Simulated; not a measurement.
**NH₃Br (doublet): one geometry, many settings at distance N1–H4 along a hydrogen transfer = 1.609 Å**

What do other methods and options give for NH₃Br (doublet) at this geometry, and how long do they take?

Program: an electronic-structure code, Gaussian basis. Level of theory: the settings change from run to run. These are calculated values, not measurements.

5 further runs of the same task are left out: 5 that didn't finish.

**1. What is computed**

The geometry derives from fragments relaxed apart (PBE0/def2-TZVP) and kept rigid, so it is no stationary point. A hydrogen atom is moved between rigid fragments. No spin-orbit coupling is included. The filled d shell of Br may be among the frozen orbitals whatever the setting's name suggests; the logs give the count.

5 atoms, charge 0, spin multiplicity 2.

Atoms are counted from 1 here; the program's logs count them from 0.

Bond lengths: N1–H2 1.012 Å, N1–H3 1.012 Å, H4–Br5 1.629 Å. Angles: H2–N1–H3 107.1°.

**2. FCI/STO-3G**

Contents of in.yaml:

```yaml
crystal:
  periodic: [false, false, false]
  atoms:
    - {symbol: N, position_ang: [-2.679661, -0.005881, -0.009153]}
    - {symbol: H, position_ang: [-2.976941, 0.961952, -0.009152]}
    - {symbol: H, position_ang: [-2.976940, -0.408181, 0.871107]}
    - {symbol: H, position_ang: [-1.070661, -0.005881, -0.009153]}
    - {symbol: Br, position_ang: [0.558339, -0.005880, -0.009153]}
basis:
  gaussian: {orbitals: STO-3G}
magnetization: {spin_polarized: false, initial_magnetization: 1}
correlation: {method: fci, electrons: outside_noble_gas}
```

Command:

```
$ dft run in.yaml --threads 1 --pin off --events-out ev --progress --plain --max-ram 2393MiB
```

What it wrote:

```text
Functional definition: HF
  name "HF"
  cite "Fock, Z. Phys. 61, 126 (1930) doi:10.1007/BF01340294"
  parent pbe
  exchange = exact_x
  correlation = 0
324 factors; integrals over basis functions are off by at most 5.6e-8 eV
mean field evaluation 1: about -70749.8111 eV, gradient 1.0e1 eV
mean field evaluation 2: about -70749.8480 eV, gradient 1.0e1 eV
mean field evaluation 4: about -70750.8297 eV, gradient 7.9e-1 eV
mean field evaluation 8: about -70750.8342 eV, gradient 3.4e-3 eV
mean field evaluation 16: about -70749.3112 eV, gradient 1.1e1 eV
mean field -70750.83418652 eV, -2600.0451997167 hartree, gradient 3.0e-6 eV, S^2 0.750000; 1 other end points of the search recorded, 0 dependent functions left out
mean field evaluation 32: about -70750.9220 eV, gradient 6.2e-2 eV
15 core orbitals not correlated: weight in the atoms' cores, before any rotation towards them, 1.000 or more for the frozen orbitals, at most 0.000 for the correlated occupied ones
reference -70750.83418652 eV, -2600.0451997167 hartree; 8, 7 occupied and 3, 4 virtual orbitals, 324 factors
state -70752.92556526 eV, -2600.1220564678 hartree
Total energy: -70752.92556526 eV, -2600.1220564678 hartree
```

It took 0.63 s on 1 thread of Arm Neoverse V1, shared host.

From the report: 27,280 determinants, symmetry A'.

**3. HF/cc-pVDZ**

in.yaml: that of step 2 with these lines changed.

```diff
@@ -9,4 +9,5 @@
 basis:
-  gaussian: {orbitals: STO-3G}
+  gaussian: {orbitals: cc-pVDZ}
 magnetization: {spin_polarized: false, initial_magnetization: 1}
-correlation: {method: fci, electrons: outside_noble_gas}
+hamiltonian: {xc: hf}
+output: {orbitals: {seedname: orbitals}}
```

Launched as before.

What it wrote:

```text
Functional definition: HF
  name "HF"
  cite "Fock, Z. Phys. 61, 126 (1930) doi:10.1007/BF01340294"
  parent pbe
  exchange = exact_x
  correlation = 0
585 factors; integrals over basis functions are off by at most 1.4e-3 eV
mean field evaluation 1: about -71524.4375 eV, gradient 1.6e1 eV
mean field evaluation 2: about -71524.4377 eV, gradient 1.6e1 eV
mean field evaluation 4: about -71525.6383 eV, gradient 2.4e0 eV
mean field evaluation 8: about -71525.6767 eV, gradient 1.9e-1 eV
mean field evaluation 16: about -71523.2104 eV, gradient 1.0e1 eV
mean field evaluation 32: about -71522.5018 eV, gradient 2.6e0 eV
mean field -71525.67909912 eV, -2628.5202250460 hartree, gradient 2.3e-5 eV, S^2 0.750000; 0 other end points of the search recorded, 0 dependent functions left out
reference -71525.67909912 eV, -2628.5202250460 hartree; 23, 22 occupied and 33, 34 virtual orbitals, 585 factors
Total energy: -71525.67909912 eV, -2628.5202250460 hartree
```

It took 1 s on 1 thread of Arm Neoverse V1, shared host.

**4. BCCD(T) on ROHF/cc-pVDZ**

in.yaml: that of step 3 with these lines changed.

```diff
@@ -11,3 +11,4 @@
 magnetization: {spin_polarized: false, initial_magnetization: 1}
-hamiltonian: {xc: hf}
-output: {orbitals: {seedname: orbitals}}
+correlation: {method: bccd_t, electrons: outside_noble_gas, diis_vectors: 4}
+accuracy: high
+scf: {lower_state_search: off}
```

The command is unchanged.

What it wrote, shortened:

```text
Functional definition: HF
  name "HF"
  cite "Fock, Z. Phys. 61, 126 (1930) doi:10.1007/BF01340294"
  parent pbe
[...]
1121 factors; integrals over basis functions are off by at most 4.6e-9 eV
[...]
mean field -71525.67913933 eV, -2628.5202265239 hartree, gradient 2.2e-8 eV, S^2 0.750000; 0 other end points of the search recorded, 0 dependent functions left out
15 core orbitals not correlated: weight in the atoms' cores, before any rotation towards them, 1.000 or more for the frozen orbitals, at most 0.000 for the correlated occupied ones
reference -71525.67913933 eV, -2628.5202265239 hartree; 8, 7 occupied and 33, 34 virtual orbitals, 1121 factors
second order -7.63324691 eV of doubles, -0.07649944 eV of singles
cycle   1  -8.35783753 eV  change   -6.5e-1 eV  update   5.9e-2
[...]
cycle  34  -8.59128083 eV  change   5.8e-10 eV  update  8.7e-10
perturbative correction -0.17524129 eV, -0.0064399987 hartree
Total energy: -71534.44566145 eV, -2628.8423902696 hartree
Checks for a lower state left out: stability, starts, cluster_reference, orbital_swaps, neighbouring_geometries, increment
```

Wall time 6.5 s (1 thread of Arm Neoverse V1, shared host); peak memory 0.25 GiB.

From the report: correlation -8.7665 eV; largest double amplitude 0.05.

**5. BCCD(T)/cc-pVDZ**

in.yaml: that of step 4 with these lines changed.

```diff
@@ -11,4 +11,4 @@
 magnetization: {spin_polarized: false, initial_magnetization: 1}
-correlation: {method: bccd_t, electrons: outside_noble_gas, diis_vectors: 4}
-accuracy: high
-scf: {lower_state_search: off}
+hamiltonian: {xc: {name: PBE0}}
+correlation: {method: bccd_t, electrons: outside_noble_gas}
+output: {forces: true}
```

The command is unchanged.

What it wrote, shortened:

```text
Functional definition: PBE0
  name "PBE0"
  cite "Adamo & Barone, J. Chem. Phys. 110, 6158 (1999) doi:10.1063/1.478522"
  cite "Perdew, Burke & Ernzerhof, Phys. Rev. Lett. 77, 3865 (1996) doi:10.1103/PhysRevLett.77.3865"
  parent pbe
[...]
585 factors; integrals over basis functions are off by at most 1.4e-3 eV
[...]
mean field -71572.61191727 eV, -2630.2449743010 hartree, gradient 3.5e-6 eV, S^2 0.750000; 2 other end points of the search recorded, 0 dependent functions left out
[...]
15 core orbitals not correlated: weight in the atoms' cores, before any rotation towards them, 1.000 or more for the frozen orbitals, at most 0.000 for the correlated occupied ones
reference -71525.30742001 eV, -2628.5065660906 hartree; 8, 7 occupied and 33, 34 virtual orbitals, 585 factors
second order -7.93493309 eV of doubles, -0.27131886 eV of singles
cycle   1  -8.63453036 eV  change   -4.3e-1 eV  update   6.1e-2
[...]
cycle  17  -8.86669287 eV  change    3.2e-7 eV  update   9.5e-7
perturbative correction -0.17513219 eV, -0.0064359891 hartree
[...]
Total energy: -71534.34924507 eV, -2628.8388470328 hartree
Atom 0 at    -2.679661    -0.005881    -0.009153 Å, force     1.389185    -0.543767    -0.846381 eV/Å
Atom 1 at    -2.976941     0.961952    -0.009152 Å, force    -0.533747     0.946088     0.149471 eV/Å
Atom 2 at    -2.976940    -0.408181     0.871107 Å, force    -0.533746    -0.257316     0.922613 eV/Å
Atom 3 at    -1.070661    -0.005881    -0.009153 Å, force     1.667535    -0.228626    -0.355861 eV/Å
Atom 4 at     0.558339    -0.005880    -0.009153 Å, force    -1.989227     0.083621     0.130159 eV/Å
Dipole moment:    -0.807870     0.163973     0.255227 e Å
```

Wall time 17 s (1 thread of Arm Neoverse V1, shared host); peak memory 0.25 GiB.

From the report: correlation -9.0418 eV; largest double amplitude 0.05.

**6. NEVPT2(3,5)/cc-pVDZ**

in.yaml: that of step 5 with these lines changed.

```diff
@@ -9,6 +9,5 @@
 basis:
-  gaussian: {orbitals: cc-pVDZ}
+  gaussian: {orbitals: cc-pVDZ, point_charges: [{charge: 1.00, position_ang: [4.446, -0.175, 0.598]}]}
 magnetization: {spin_polarized: false, initial_magnetization: 1}
-hamiltonian: {xc: {name: PBE0}}
-correlation: {method: bccd_t, electrons: outside_noble_gas}
+correlation: {method: sc_nevpt2, electrons: outside_noble_gas, active_space: {window: {electrons: 3, orbitals: 5}, states: [{multiplicity: 2, weights: [1, 1, 0.5, 1]}]}}
 output: {forces: true}
```

The command is unchanged.

What it wrote, shortened:

```text
Functional definition: HF
  name "HF"
  cite "Fock, Z. Phys. 61, 126 (1930) doi:10.1007/BF01340294"
  parent pbe
[...]
1052 factors; integrals over basis functions are off by at most 2.4e-7 eV
[...]
mean field -71526.15941829 eV, -2628.5378764499 hartree, gradient 1.3e-6 eV, S^2 0.750000; 3 other end points of the search recorded, 0 dependent functions left out
reference -71526.15941829 eV, -2628.5378764499 hartree; 23, 22 occupied and 33, 34 virtual orbitals, 1052 factors
state -71526.58103029 eV, -2628.5533704051 hartree
state -71524.47056917 eV, -2628.4758123897 hartree
state -71517.10339058 eV, -2628.2050735702 hartree
state -71516.89659985 eV, -2628.1974741509 hartree
state -71526.58103029 eV, -2628.5533704051 hartree; corrected -71533.75630721 eV, -2628.8170569683 hartree
state -71524.47056917 eV, -2628.4758123897 hartree; corrected -71531.73940089 eV, -2628.7429370283 hartree
[...]
state -71518.36359133 eV, -2628.2513850935 hartree; corrected -71526.16590313 eV, -2628.5381147635 hartree
state -71516.59923228 eV, -2628.1865460942 hartree; corrected -71525.00624642 eV, -2628.4954981656 hartree
[...]
WARN: the results are in doubt because another end's mean lies 0.897 eV lower, and its corrected mean 0.127 eV higher
WARN: the results are in doubt because close orbitals or states may skew the forces
Total energy: -71529.21368597 eV, -2628.6501187170 hartree
Atom 0 at    -2.679661    -0.005881    -0.009153 Å, force     1.907679     0.187130     0.341896 eV/Å
Atom 1 at    -2.976941     0.961952    -0.009152 Å, force    -0.743967     0.623202    -0.368125 eV/Å
Atom 2 at    -2.976940    -0.408181     0.871107 Å, force    -0.747250    -0.583279     0.412062 eV/Å
Atom 3 at    -1.070661    -0.005881    -0.009153 Å, force    -3.187713    -0.227150    -0.399409 eV/Å
Atom 4 at     0.558339    -0.005880    -0.009153 Å, force     2.907132     0.005085     0.046635 eV/Å
Dipole moment:    -0.385048     0.149511     0.206217 e Å
In doubt: another end's mean lies 0.897 eV lower, and its corrected mean 0.127 eV higher
In doubt: close orbitals or states may skew the forces
```

Run time: 48 s. Hardware: 1 thread of Arm Neoverse V1, shared host.

From the report: 50 determinants; active occupations (of the averaged states) 1.28, 1.27, 0.43, 0.01, 0.00. Mind the lines of doubt at the end of the log.

**7. CCSDT on UHF/6-31G**

Contents of in.yaml:

```yaml
crystal:
  periodic: [false, false, false]
  atoms:
    - {symbol: N, position_ang: [-2.679661, -0.005881, -0.009153]}
    - {symbol: H, position_ang: [-2.976941, 0.961952, -0.009152]}
    - {symbol: H, position_ang: [-2.976940, -0.408181, 0.871107]}
    - {symbol: H, position_ang: [-1.070661, -0.005881, -0.009153]}
    - {symbol: Br, position_ang: [0.558339, -0.005880, -0.009153]}
basis:
  gaussian: {orbitals: 6-31G}
magnetization: {spin_polarized: true, initial_magnetization: 1}
hamiltonian: {pseudopotentials: {relativity: none}}
correlation: {method: ccsdt, electrons: outside_noble_gas}
output: {forces: true}
```

Launched as before.

What it wrote, shortened:

```text
Functional definition: HF
  name "HF"
  cite "Fock, Z. Phys. 61, 126 (1930) doi:10.1007/BF01340294"
  parent pbe
[...]
777 factors; integrals over basis functions are off by at most 1.3e-7 eV
[...]
mean field -71515.71764946 eV, -2628.1541485232 hartree, gradient 1.6e-6 eV, S^2 0.762737; 7 other end points of the search recorded, 0 dependent functions left out
determinant -71515.71764946 eV, -2628.1541485232 hartree, with singles and doubles -71520.12660787 eV, -2628.3161747564 hartree
determinant -71513.92920384 eV, -2628.0884243589 hartree, with singles and doubles -71518.43409406 eV, -2628.2539760210 hartree
determinant -71512.69087957 eV, -2628.0429167814 hartree, with singles and doubles -71517.54957913 eV, -2628.2214706969 hartree
determinant -71512.66951471 eV, -2628.0421316371 hartree, with singles and doubles -71517.51177460 eV, -2628.2200814061 hartree
15 core orbitals not correlated: weight in the atoms' cores, before any rotation towards them, 1.000 or more for the frozen orbitals, at most 0.000 for the correlated occupied ones
reference -71515.71764946 eV, -2628.1541485232 hartree; 8, 7 occupied and 21, 22 virtual orbitals, 777 factors
second order -3.76229255 eV of doubles, -0.00000000 eV of singles
cycle   1  -4.17881916 eV  change   -4.2e-1 eV  update   6.2e-2
[...]
cycle  24  -4.50419755 eV  change    3.8e-8 eV  update   5.8e-7
[...]
Total energy: -71520.22184701 eV, -2628.3196747300 hartree
Atom 0 at    -2.679661    -0.005881    -0.009153 Å, force     1.285944    -0.159832    -0.248782 eV/Å
Atom 1 at    -2.976941     0.961952    -0.009152 Å, force    -0.481931     1.059019    -0.309977 eV/Å
Atom 2 at    -2.976940    -0.408181     0.871107 Å, force    -0.481930    -0.722132     0.834346 eV/Å
Atom 3 at    -1.070661    -0.005881    -0.009153 Å, force     0.726204    -0.246105    -0.383065 eV/Å
Atom 4 at     0.558339    -0.005880    -0.009153 Å, force    -1.048286     0.069049     0.107477 eV/Å
Dipole moment:    -0.911119     0.215512     0.335447 e Å
```

It took 1.8 min on 1 thread of Arm Neoverse V1, shared host; peak memory 0.97 GiB.

From the report: ⟨S²⟩ of the determinant 0.763 (pure doublet: 0.75); correlation -4.5042 eV; T1 0.018; largest double amplitude 0.06.

**8. The runs in one table**

Where basis and cores are those of an earlier UCCSDT(Q)/cc-pVDZ run (-71534.4816 eV), and the state is the same kind, the miss against it is given. † marks a result that the program doubts.

| level | correlated | functions | energy (eV) | from UCCSDT(Q) (meV) | time |
| --- | --- | --- | --- | --- | --- |
| FCI/STO-3G | outside noble gas | 26 | -70752.9256 |  | 0.63 s |
| HF/cc-pVDZ |  | 56 | -71525.6791 | 8802.5 | 1 s |
| BCCD(T) on ROHF/cc-pVDZ | outside noble gas | 56 | -71534.4457 | 36.0 | 6.5 s |
| BCCD(T)/cc-pVDZ (on PBE0 orbitals) | outside noble gas | 56 | -71534.3492 | 132.4 | 17 s |
| NEVPT2(3,5)/cc-pVDZ (mean of several states, beside a point charge) † | outside noble gas | 56 | -71529.2137 |  | 48 s |
| CCSDT on UHF/6-31G | outside noble gas | 44 | -71520.2218 |  | 1.8 min |

**9. Results**

| quantity | value |
| --- | --- |
| runs | 6 |
| quickest | FCI/STO-3G, 0.63 s |
| slowest | CCSDT on UHF/6-31G, 1.8 min |

Total energies in different bases, with other cores or another treatment of relativity can't be set against each other. CCSDT on UHF/6-31G took 174 times as long as FCI/STO-3G; the jobs differ in more than the method. Among the correlated runs with a miss given, it spans +36 to +132 meV. Hartree-Fock, CASSCF and CASCI lack dynamic correlation by design. Cores frozen from Kohn-Sham orbitals shift the total energy.
